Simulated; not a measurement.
# Cr3PdN: one candidate structure

Where does Cr3PdN go from the start given, structure listed in a database for this formula (Pm-3m, No. 221)?

Method: DFT PBEsol, scalar-relativistic, plane waves, PAW.

## 1. The structure to begin with

The structure is cubic, space group Pm-3m (No. 221). The conventional cell has a = 3.840 Å, b = 3.840 Å, c = 3.840 Å, α = 90.00°, β = 90.00°, γ = 90.00°. Cr (site symmetry 4/mmm) is surrounded by 2 N at 1.92 Å. Pd (site symmetry m-3m) is surrounded by 12 Cr at 2.72 Å. Around N (site symmetry m-3m) lie 6 Cr at 1.92 Å.

As a file:

```
CELL_PARAMETERS angstrom
3.83993 0.00000 0.00000
0.00000 3.83993 0.00000
0.00000 0.00000 3.83993
ATOMIC_POSITIONS crystal
Cr 0.50000 0.00000 0.50000
Cr 0.00000 0.50000 0.50000
Cr 0.50000 0.50000 0.00000
Pd 0.00000 0.00000 0.00000
N 0.50000 0.50000 0.50000
```

## 2. Quick check of gap, pressure and forces

Input file input.yaml:

```yaml
crystal:
  lattice:
    - [3.839933, 0.0, 0.0]
    - [0.0, 3.839933, 0.0]
    - [0.0, 0.0, 3.839933]
  atoms:
    - { symbol: Cr, position: [0.5, 0.0, 0.5], spin: 3.0 }
    - { symbol: Cr, position: [0.0, 0.5, 0.5], spin: 3.0 }
    - { symbol: Cr, position: [0.5, 0.5, 0.0], spin: 3.0 }
    - { symbol: Pd, position: [0.0, 0.0, 0.0] }
    - { symbol: "N", position: [0.5, 0.5, 0.5] }
basis:
  ecutwfc: 420
kpoints:
  mp_grid: { grid: [6, 6, 6] }
hamiltonian:
  xc: pbesol
scf:
  occupations: { method: gaussian, width: 0.1 }
  lower_state_search: "off"
output:
  forces: true
  stress: true
  eigenvalues: true
  populations: true
magnetization:
  spin_polarized: true
```

The run is started by

```
> dft run input.yaml --threads 1 --pin off --max-ram 2560MiB --backend cpu --events-out ev --progress --plain --runs-dir out
```

What it wrote, shortened:

```text
[...]
SCF converged after 23 iterations
Magnetization: -0.0001 μB (32.4999 up, 32.5001 down)
Absolute magnetization: 0.0001 μB (∫|ρ↑−ρ↓|, with the PAW one-centre terms)
Spin contamination: 0.0000 ħ² per cell (⟨S²⟩ above its minimum at these occupations)
Per-site moments (μB) at R_I (Å): [(-3.220301676726759e-5, 0.79198618125), (-3.2203016767445474e-5, 0.79198618125), (-3.22030167674065e-5, 0.79198618125), (-3.529064918863848e-6, 1.1200375987358262), (-3.693258253615431e-8, 0.79198618125)]
Free energy (F): -17333.995793 eV
[...]
E sigma→0 (E₀):  -17333.976999 eV
Entropy (-TS):   -0.037588 eV (-7.518 meV/atom)
Fermi energy:    18.444841 eV
[...]
--- Forces (eV/Å), atoms counted from 1 ---
  atom   1  Cr     0.00000000    -0.00000000     0.00000000
  atom   2  Cr     0.00000000     0.00000000     0.00000000
  atom   3  Cr    -0.00000000    -0.00000000     0.00000000
  atom   4  Pd     0.00000000     0.00000000     0.00000000
  atom   5  N     -0.00000000    -0.00000000    -0.00000000
[...]
--- Stress (GPa, compression-positive) ---
      -10.929133       0.000000       0.000000
        0.000000     -10.929133       0.000000
        0.000000       0.000000     -10.929133
  P = ⅓ Tr σ = -10.9291 GPa (-109.291 kbar)
--- Band table (eV; the first three rows and the last of 40) ---
[...]
--- Löwdin populations: 5 sites ---
  site symbol       q [e]    m [muB]
     0     Cr     13.8887    -0.0000
     1     Cr     13.8887    -0.0000
     2     Cr     13.8887    -0.0000
     3     Pd     17.1145    -0.0000
     4      N      5.6361     0.0000
  spilling = 0.008977 (of n_electrons = 65.000000)
```

Wall time 12 s (1 thread of AMD EPYC 7B13 (Zen 3), shared host); peak memory 0.46 GiB.

By site:

```
atom  Löwdin electrons
 Cr1             13.89
 Cr2             13.89
 Cr3             13.89
 Pd4             17.11
  N5              5.64
```

The Löwdin counts miss 0.58 of the 65 electrons, which the atomic orbitals do not span, so they are no charges.

From the probe: pressure -10.9 GPa, largest force 0.00 eV/Å, gap on this mesh none (metal). Stress or forces are large, so a loose relaxation on a coarse mesh comes first.

## 3. Coarse relaxation

Input file input.yaml:

```yaml
crystal:
  lattice:
    - [3.839933, 0.0, 0.0]
    - [0.0, 3.839933, 0.0]
    - [0.0, 0.0, 3.839933]
  atoms:
    - { symbol: Cr, position: [0.5, 0.0, 0.5] }
    - { symbol: Cr, position: [0.0, 0.5, 0.5] }
    - { symbol: Cr, position: [0.5, 0.5, 0.0] }
    - { symbol: Pd, position: [0.0, 0.0, 0.0] }
    - { symbol: "N", position: [0.5, 0.5, 0.5] }
basis:
  ecutwfc: 420
kpoints:
  mp_grid: { grid: [4, 4, 4] }
hamiltonian:
  xc: pbesol
scf:
  occupations: { method: gaussian, width: 0.1 }
  lower_state_search: "off"
output:
  forces: true
  stress: true
  eigenvalues: true
relax:
  adjacent_minimum: "off"
  f_tol: 0.04
  max_steps: 70
  cell: { stress_tol: 0.4 }
```

The run is started by

```
> dft run input.yaml --threads 1 --pin off --max-ram 2560MiB --backend cpu --events-out ev --progress --plain --runs-dir out
```

What it wrote:

```text
Warning: RAYON_NUM_THREADS=1 ignored (pool sized by the plan → 1); use --threads N
Engine: dft, x86_64-unknown-linux-gnu
Pseudopotentials: kind: paw
Pseudopotential: Cr, paw, valence charge 14, recommended cutoff 420 eV (normal), Cr.paw
Pseudopotential: Pd, paw, valence charge 18, recommended cutoff 420 eV (normal), Pd.paw
Pseudopotential: N, paw, valence charge 5, recommended cutoff 420 eV (normal), N.paw
Functional definition: PBEsol
  exchange = pbesol_x
  correlation = pbesol_c
Crystal: 5 atoms, lattice volume = 56.620 Å³
Basis set: ecut = 420 eV, 1141 PW (Γ), exchange–correlation on 54×54×54 points (8 copies of the dense FFT grid, shifted against one another)
Bands: 39, of which v1, the nominal top of the filled ones, is band 33 counted from 1 (32 counted from 0)
Symmetry: 48 space group operations
Space group: Pm-3m (ITA 221), of the structure as read, at distance tolerance 3.8e-5 Å
k-points: 10 of 64
Non-local potential: Cr, projectors of the file, l = 0: 3, l = 1: 2, l = 2: 3, l = 3: 1
Non-local potential: Pd, projectors of the file, l = 0: 2, l = 1: 2, l = 2: 2, l = 3: 1
Non-local potential: N, projectors of the file, l = 0: 2, l = 1: 2, l = 2: 1
PAW form: soft (Blöchl's): semilocal exchange-correlation on the pseudo side does not see the compensation charge
PAW frozen core: Cr, regenerated for the run's functional, and the local potential with it (the file was generated under x = pbe(κ = 0.804, μ = 0.2195149727645171), c = pbe(β = 0.06672455060314922))
PAW frozen core: Pd, regenerated for the run's functional, and the local potential with it (the file was generated under x = pbe(κ = 0.804, μ = 0.2195149727645171), c = pbe(β = 0.06672455060314922))
PAW frozen core: N, regenerated for the run's functional, and the local potential with it (the file was generated under x = pbe(κ = 0.804, μ = 0.2195149727645171), c = pbe(β = 0.06672455060314922))
PAW one-centre angular grid: Cr, 590 points (default); XC on 64 Gauss nodes
PAW one-centre angular grid: Pd, 590 points (default); XC on 64 Gauss nodes
PAW one-centre angular grid: N, 110 points (default); XC on 64 Gauss nodes
Initial density: superposition of atomic densities (neutral atoms: chi_scale 0, normalization atom), corrected by the library's trained network
Initial wavefunctions: pseudopotential atomic-orbital guess
Functional: x = pbesol(κ = 0.804, μ = 0.12345679012345678), c = pbesol(β = 0.046)
SCF iter   1: F=—  HF=-17334.005078 eV  |F-HF|=—  |Δ(HF+E_count)|=         —  Δρ=1.23e-2  dr2=6.68e-2  ethr=1.77e-3  ⟨swp⟩=4.2  Hψ=1174  notcnv=0
preconditioner: auto → Kerker (q_TF=auto, 2.792 Å⁻¹)  [metal: Δε(μ)=0.029 eV  Ē_g=5.085 eV  σ=0.100 eV  W_gap=0.16  n_scr=18 (ndim 8)  ℏωp=28.3 eV  f_vac=0.000  D(μ)=8.35/eV (n_scr^D=122)]
SCF iter   2: F=—  HF=-17333.990555 eV  |F-HF|=—  |Δ(HF+E_count)|=   1.45e-2  Δρ=4.04e-3  dr2=7.49e-3  ethr=1.03e-4  ⟨swp⟩=2.1  Hψ=660  notcnv=0  defer=6
SCF iter   3: F=—  HF=-17333.989265 eV  |F-HF|=—  |Δ(HF+E_count)|=   1.29e-3  Δρ=1.25e-3  dr2=6.93e-4  ethr=1.15e-5  ⟨swp⟩=2.0  Hψ=456  notcnv=0  defer=6
SCF iter   4: F=—  HF=-17333.989178 eV  |F-HF|=—  |Δ(HF+E_count)|=   8.78e-5  Δρ=3.02e-4  dr2=8.52e-5  ethr=1.07e-6  ⟨swp⟩=2.1  Hψ=557  notcnv=0  defer=6
SCF iter   5: F=—  HF=-17333.989314 eV  |F-HF|=—  |Δ(HF+E_count)|=   1.37e-4  Δρ=7.62e-5  dr2=4.10e-6  ethr=1.31e-7  ⟨swp⟩=1.7  Hψ=439  notcnv=0  defer=6
SCF iter   6: F=—  HF=-17333.989314 eV  |F-HF|=—  |Δ(HF+E_count)|=   7.93e-7  Δρ=2.39e-5  dr2=3.76e-7  ethr=6.31e-9  ⟨swp⟩=2.0  Hψ=624  notcnv=0  defer=6
SCF iter   7: F=-17333.989313 eV  HF=-17333.989314 eV  |F-HF|=2.07e-8  |Δ(HF+E_count)|=   4.43e-8  Δρ=8.25e-6  dr2=2.37e-8  ethr=1.54e-10  ⟨swp⟩=5.3  Hψ=1296  notcnv=0
SCF 1 converged in 7 iterations: F = -17333.989313 eV  dr2 = 2.37e-8
relax step   1: F+E_penalty+E_count = -17333.98931349 eV  Δ(F+E_penalty+E_count) = +0.000e0 eV  max|allowed force component| = 6.312e-29 eV/Å  Δτ_max = 0.0000 Å  P = -10.974 GPa  Ω = 56.620 Å³  (7 SCF iters, dr2 threshold 1.00e-7 eV, accepted)
Crystal: 5 atoms, lattice volume = 54.703 Å³
Basis set: ecut = 420 eV, 1045 PW (Γ), exchange–correlation on 54×54×54 points (8 copies of the dense FFT grid, shifted against one another)
Initial density: handed on by an earlier stage of this run
Initial wavefunctions: those handed on with the density
iter 1 solved again at ethr=1.74e-4 eV; its pass at ethr=3.10e-3 eV (dr2=1.13e-1 eV) is discarded
SCF iter   1: F=—  HF=-17334.090530 eV  |F-HF|=—  |Δ(HF+E_count)|=         —  Δρ=1.13e-2  dr2=1.14e-1  ethr=1.74e-4  ⟨swp⟩=1.1  Hψ=1709  notcnv=0
preconditioner: auto → Kerker (q_TF=auto, 2.808 Å⁻¹)  [metal: Δε(μ)=0.008 eV  Ē_g=5.228 eV  σ=0.100 eV  W_gap=0.04  n_scr=18 (ndim 8)  ℏωp=28.8 eV  f_vac=0.000  D(μ)=8.58/eV (n_scr^D=146)]
SCF iter   2: F=—  HF=-17334.075958 eV  |F-HF|=—  |Δ(HF+E_count)|=   1.46e-2  Δρ=4.48e-3  dr2=2.32e-2  ethr=1.74e-4  ⟨swp⟩=1.8  Hψ=428  notcnv=0
SCF iter   3: F=—  HF=-17334.072840 eV  |F-HF|=—  |Δ(HF+E_count)|=   3.12e-3  Δρ=1.38e-3  dr2=2.11e-3  ethr=3.57e-5  ⟨swp⟩=2.0  Hψ=442  notcnv=0
SCF iter   4: F=—  HF=-17334.072415 eV  |F-HF|=—  |Δ(HF+E_count)|=   4.25e-4  Δρ=4.41e-4  dr2=1.69e-4  ethr=3.25e-6  ⟨swp⟩=2.3  Hψ=495  notcnv=0
SCF iter   5: F=—  HF=-17334.072609 eV  |F-HF|=—  |Δ(HF+E_count)|=   1.93e-4  Δρ=1.37e-4  dr2=6.95e-6  ethr=2.60e-7  ⟨swp⟩=2.0  Hψ=509  notcnv=0
SCF iter   6: F=—  HF=-17334.072609 eV  |F-HF|=—  |Δ(HF+E_count)|=   2.80e-7  Δρ=4.24e-5  dr2=1.03e-6  ethr=1.07e-8  ⟨swp⟩=2.0  Hψ=546  notcnv=0
SCF iter   7: F=-17334.072609 eV  HF=-17334.072609 eV  |F-HF|=1.51e-9  |Δ(HF+E_count)|=   2.01e-7  Δρ=6.46e-6  dr2=1.78e-8  ethr=7.69e-10  ⟨swp⟩=4.5  Hψ=1289  notcnv=0
the search or the solves at the SCF's close seem to have found levels that the self-consistency loop had missed (the run counts 1). By its estimate they hold under 1e-12 electrons; where the run keeps them, the occupations were computed again with them
SCF 2 converged in 7 iterations: F = -17334.072609 eV  dr2 = 1.78e-8
relax step   2: F+E_penalty+E_count = -17334.07260880 eV  Δ(F+E_penalty+E_count) = -8.330e-2 eV  max|allowed force component| = 1.841e-29 eV/Å  Δτ_max = 0.0000 Å  P = -2.176 GPa  Ω = 54.703 Å³  energy of the carried Pulay correction = +2.949e-3 eV  (7 SCF iters, dr2 threshold 5.00e-7 eV, accepted)
Crystal: 5 atoms, lattice volume = 54.249 Å³
iter 1 solved again at ethr=1.03e-5 eV; its pass at ethr=3.10e-3 eV (dr2=6.71e-3 eV) is discarded
SCF iter   1: F=—  HF=-17334.077092 eV  |F-HF|=—  |Δ(HF+E_count)|=         —  Δρ=2.75e-3  dr2=6.74e-3  ethr=1.03e-5  ⟨swp⟩=1.0  Hψ=1366  notcnv=0
preconditioner: auto → Kerker (q_TF=auto, 2.812 Å⁻¹)  [metal: Δε(μ)=0.023 eV  Ē_g=5.294 eV  σ=0.100 eV  W_gap=0.13  n_scr=18 (ndim 8)  ℏωp=29.0 eV  f_vac=0.000  D(μ)=8.36/eV (n_scr^D=146)]
SCF iter   2: F=—  HF=-17334.076227 eV  |F-HF|=—  |Δ(HF+E_count)|=   8.66e-4  Δρ=1.11e-3  dr2=1.42e-3  ethr=1.03e-5  ⟨swp⟩=1.8  Hψ=424  notcnv=0
SCF iter   3: F=—  HF=-17334.076015 eV  |F-HF|=—  |Δ(HF+E_count)|=   2.12e-4  Δρ=3.23e-4  dr2=1.11e-4  ethr=2.18e-6  ⟨swp⟩=2.0  Hψ=453  notcnv=0
SCF iter   4: F=—  HF=-17334.076195 eV  |F-HF|=—  |Δ(HF+E_count)|=   1.80e-4  Δρ=9.29e-5  dr2=7.58e-6  ethr=1.70e-7  ⟨swp⟩=2.3  Hψ=559  notcnv=0
iter 5 did not close the SCF: its close was put off for the readings that it lacked (scf_convergence_deferred on its scf_iter line)
SCF iter   5: F=-17334.076194 eV  HF=-17334.076194 eV  |F-HF|=1.55e-7  |Δ(HF+E_count)|=   1.49e-6  Δρ=3.36e-5  dr2=3.99e-7  ethr=1.17e-8  ⟨swp⟩=2.0  Hψ=510  notcnv=0
SCF iter   6: F=-17334.076194 eV  HF=-17334.076194 eV  |F-HF|=3.43e-8  |Δ(HF+E_count)|=   6.19e-9  Δρ=8.81e-6  dr2=3.93e-8  ethr=6.14e-10  ⟨swp⟩=2.1  Hψ=1292  notcnv=0
SCF 3 converged in 6 iterations: F = -17334.076194 eV  dr2 = 3.93e-8
relax step   3: F+E_penalty+E_count = -17334.07619390 eV  Δ(F+E_penalty+E_count) = -3.585e-3 eV  max|allowed force component| = 8.066e-30 eV/Å  Δτ_max = 0.0000 Å  P = +0.168 GPa  Ω = 54.249 Å³  energy of the carried Pulay correction = +3.663e-3 eV  (6 SCF iters, dr2 threshold 5.00e-7 eV, accepted)
Initial wavefunctions: pseudopotential atomic-orbital guess (no wavefunctions were taken with the density)
iter 1 solved again at ethr=3.91e-8 eV; its pass at ethr=3.10e-3 eV (dr2=2.54e-5 eV) is discarded
SCF iter   1: F=—  HF=-17334.072903 eV  |F-HF|=—  |Δ(HF+E_count)|=         —  Δρ=1.44e-4  dr2=1.93e-6  ethr=3.91e-8  ⟨swp⟩=3.4  Hψ=2251  notcnv=0
preconditioner: auto → Kerker (q_TF=auto, 2.812 Å⁻¹)  [metal: Δε(μ)=0.021 eV  Ē_g=5.292 eV  σ=0.100 eV  W_gap=0.12  n_scr=18 (ndim 8)  ℏωp=29.0 eV  f_vac=0.000  D(μ)=8.31/eV (n_scr^D=146)]
SCF iter   2: F=—  HF=-17334.073101 eV  |F-HF|=—  |Δ(HF+E_count)|=   1.98e-4  Δρ=7.33e-5  dr2=4.22e-7  ethr=2.96e-9  ⟨swp⟩=2.0  Hψ=620  notcnv=0
SCF iter   3: F=—  HF=-17334.073101 eV  |F-HF|=—  |Δ(HF+E_count)|=   3.72e-7  Δρ=1.51e-5  dr2=4.14e-8  ethr=6.49e-10  ⟨swp⟩=2.0  Hψ=437  notcnv=0
iter 4 did not close the SCF: its close was put off for the readings that it lacked (scf_convergence_deferred on its scf_iter line)
SCF iter   4: F=-17334.073101 eV  HF=-17334.073101 eV  |F-HF|=1.42e-9  |Δ(HF+E_count)|=   9.68e-9  Δρ=1.69e-6  dr2=1.65e-9  ethr=6.36e-11  ⟨swp⟩=2.0  Hψ=484  notcnv=0
iter 5 did not close the SCF: its close was put off for the readings that it lacked (scf_convergence_deferred on its scf_iter line)
SCF iter   5: F=-17334.073101 eV  HF=-17334.073101 eV  |F-HF|=2.80e-10  |Δ(HF+E_count)|=  4.04e-10  Δρ=5.29e-7  dr2=3.35e-10  ethr=2.53e-12  ⟨swp⟩=2.0  Hψ=546  notcnv=0
SCF iter   6: F=-17334.073101 eV  HF=-17334.073101 eV  |F-HF|=2.55e-11  |Δ(HF+E_count)|=  8.73e-11  Δρ=2.33e-7  dr2=2.40e-11  ethr=1.00e-12  ⟨swp⟩=2.0  Hψ=1160  notcnv=0
SCF 4 converged in 6 iterations: F = -17334.073101 eV  dr2 = 2.40e-11
relax step   4: F+E_penalty+E_count = -17334.07310091 eV  Δ(F+E_penalty+E_count) = +3.093e-3 eV  max|allowed force component| = 1.228e-29 eV/Å  Δτ_max = 0.0000 Å  P = +0.093 GPa  Ω = 54.249 Å³  stress off target by 9.30e-2 GPa  SCF on the basis re-selected at this cell (its energy is not comparable with the rows above)  (6 SCF iters)
basis re-selected at this cell: Δ(F+E_penalty+E_count) = +3.093e-3 eV, ΔP = -0.075 GPa vs the last step (what re-selecting the basis moved, of the pressure what is left beyond the Pulay correction that the steps carried, after the strain that the cell walked since its last selection, with what the two solves' SCF thresholds leave and, on support functions, any second-order correction that the steps lacked; it is no measure of the basis error at this ecutwfc). This SCF's stress stands 9.30e-2 GPa from its target on what of the cell is left free (relax.cell.stress_tol is 4.00e-1 GPa) and its largest allowed force component is 1.23e-29 eV/Å (relax.f_tol is 4.00e-2 eV/Å): within both
SCF converged after 6 iterations
Free energy (F): -17334.073101 eV
Harris-Foulkes:  -17334.073101 eV  (|F-HF|=2.55e-11)
Internal energy: -17334.031562 eV  (E = F + TS)
E sigma→0 (E₀):  -17334.052332 eV
Entropy (-TS):   -0.041538 eV (-8.308 meV/atom)
Fermi energy:    19.468320 eV
--- Per-component energies (eV) ---
  E_band       = -558.540178
  E_kinetic    = 1679.573688
  E_local      = -5502.573185  (includes V_loc(G=0)·N_el)
  E_nonlocal   = 503.298592
  E_hartree    = 2324.216012
  E_xc         = -646.619891
  E_vxc        = -824.758877  (∫ρ·V_xc dr)
  E_paw        = -7307.184266  (= ΣΔE_a)
  E_vpaw       = -1062.514032  (= ΣTr[D̂ρ^β])
  E_aug_tail   = 0.001268  (compensation charges beyond the density's cutoff)
  E_ewald      = -8385.554401
  E_core_change = 0.810621  (= ΣΔE_core)
  E_smearing   = -0.041538  (= −TS)
  E_closure    = 0.000000  (closes the sum)
  Σ components = -17334.073101   (vs F -17334.073101, Δ=0.00e0)
--- Forces (eV/Å), atoms counted from 1 ---
  atom   1  Cr     0.00000000     0.00000000    -0.00000000
  atom   2  Cr     0.00000000     0.00000000    -0.00000000
  atom   3  Cr    -0.00000000     0.00000000    -0.00000000
  atom   4  Pd    -0.00000000    -0.00000000    -0.00000000
  atom   5  N     -0.00000000     0.00000000     0.00000000
  max |Σ_I F_I| component: 1.52e-29 eV/Å
--- Stress (GPa, compression-positive) ---
        0.093025       0.000000       0.000000
       -0.000000       0.093025      -0.000000
        0.000000      -0.000000       0.093025
  P = ⅓ Tr σ = 0.0930 GPa (0.930 kbar)
--- Band table (eV; the first three rows and the last of 10) ---
  k-point 0: bands = ["-65.6395", "-52.2746", "-52.1596", "-52.1596", "-31.3723", "-31.3723", "-31.3723", "-24.0377", "-24.0377", "-24.0377", "-23.5487", "-23.5487", "-23.5487", "-23.5119", "-23.5119", "-23.5119", "1.7181", "12.5906", "14.0723", "14.0723", "14.6792", "14.6792", "14.6792", "14.7293", "14.7293", "14.7293", "17.5217", "17.5217", "17.5217", "19.2114", "19.2114", "20.0601", "20.0601", "20.7062", "20.7062", "20.7062", "21.1520", "21.2148", "21.2148"]
  k-point 1: bands = ["-65.6394", "-52.2601", "-52.1743", "-52.1595", "-31.3727", "-31.3714", "-31.3714", "-24.0163", "-24.0163", "-24.0021", "-23.5633", "-23.5607", "-23.5607", "-23.5521", "-23.5238", "-23.5238", "2.0602", "12.5867", "13.8222", "13.9302", "13.9302", "14.3969", "14.5600", "14.9250", "15.6210", "15.6210", "17.1739", "17.6925", "17.6925", "18.7276", "19.3856", "19.7193", "19.8768", "19.8768", "19.8855", "20.6868", "20.7528", "20.9833", "20.9833"]
  k-point 2: bands = ["-65.6393", "-52.2366", "-52.1979", "-52.1594", "-31.3732", "-31.3706", "-31.3706", "-23.9925", "-23.9925", "-23.9557", "-23.6256", "-23.5800", "-23.5800", "-23.5555", "-23.5308", "-23.5308", "2.4500", "11.6257", "13.6131", "13.6131", "14.4116", "14.7734", "15.2761", "15.5375", "16.4016", "16.4016", "16.7215", "17.1387", "17.3028", "17.3028", "18.9845", "19.5998", "19.5998", "19.6469", "19.7472", "20.1614", "20.6703", "20.7035", "20.7035"]
  k-point 9: bands = ["-65.6390", "-52.1974", "-52.1974", "-52.1974", "-31.3779", "-31.3779", "-31.3779", "-24.3957", "-23.7459", "-23.7459", "-23.7459", "-23.7264", "-23.7264", "-23.4195", "-23.4195", "-23.4195", "4.0113", "10.9564", "10.9564", "10.9564", "15.0483", "15.0483", "15.0483", "15.2006", "16.2311", "16.2311", "18.4115", "18.4115", "18.4115", "19.3893", "19.3893", "19.3893", "19.8178", "19.8178", "19.8178", "20.6675", "20.6675", "21.0306", "21.0306"]
--- Relaxed structure (3 steps of the walk, 3 accepted, 1 SCFs on fresh bases) ---
  F+E_penalty+E_count = -17334.07310091 eV   max|allowed force component| = 1.228e-29 eV/Å   (the final SCF, on the basis selected at the relaxed cell)
  cell:  # Å, volume = 54.2490 Å³
    - [3.7855647550858365, 3.861890773901488e-34, 1.2839532962581572e-34]
    - [8.997703958934118e-34, 3.7855647550858365, 6.419766481290786e-35]
    - [1.2839532962581572e-34, 6.419766481290786e-35, 3.7855647550858365]
  atoms:
    - { symbol: Cr, position: [0.5, -4.179608395067183e-37, 0.5] }
    - { symbol: Cr, position: [3.7094024505535075e-36, 0.5, 0.5] }
    - { symbol: Cr, position: [0.5, 0.5, 1.044902098732394e-37] }
    - { symbol: Pd, position: [-4.649814339386681e-36, 5.851451753074398e-36, 1.0449020988060483e-37] }
    - { symbol: N, position: [0.5, 0.5, 0.5] }
```

Wall time 5.4 s (1 thread of AMD EPYC 7B13 (Zen 3), shared host); peak memory 0.41 GiB.

Step by step:

```csv
step,energy from step 1 (eV/cell),largest force component (eV/Å),pressure (GPa),volume (Å³)
1,0.0000,0.0000,-10.97,56.62
2,-0.0833,0.0000,-2.18,54.70
3,-0.0869,0.0000,0.17,54.25
4,-0.0838,0.0000,0.09,54.25
```

Step 1 is the start. Step 4 repeats the geometry before it on a plane-wave basis chosen anew for that cell, so its energy need not be comparable with the rows above.

|  | before | after | change |
| --- | --- | --- | --- |
| a (Å) | 3.840 | 3.786 | -1.4 % |
| b (Å) | 3.840 | 3.786 | -1.4 % |
| c (Å) | 3.840 | 3.786 | -1.4 % |
| volume (Å³/atom) | 11.32 | 10.85 | -4.2 % |
| shortest distance (Å) | 1.920 | 1.893 | -1.4 % |
| space group (0.01 Å) | Pm-3m | Pm-3m | same |

The run keeps the 48 symmetry operations of the start, so it could not have lowered the symmetry.

(Part 1 of 2 ends here.)
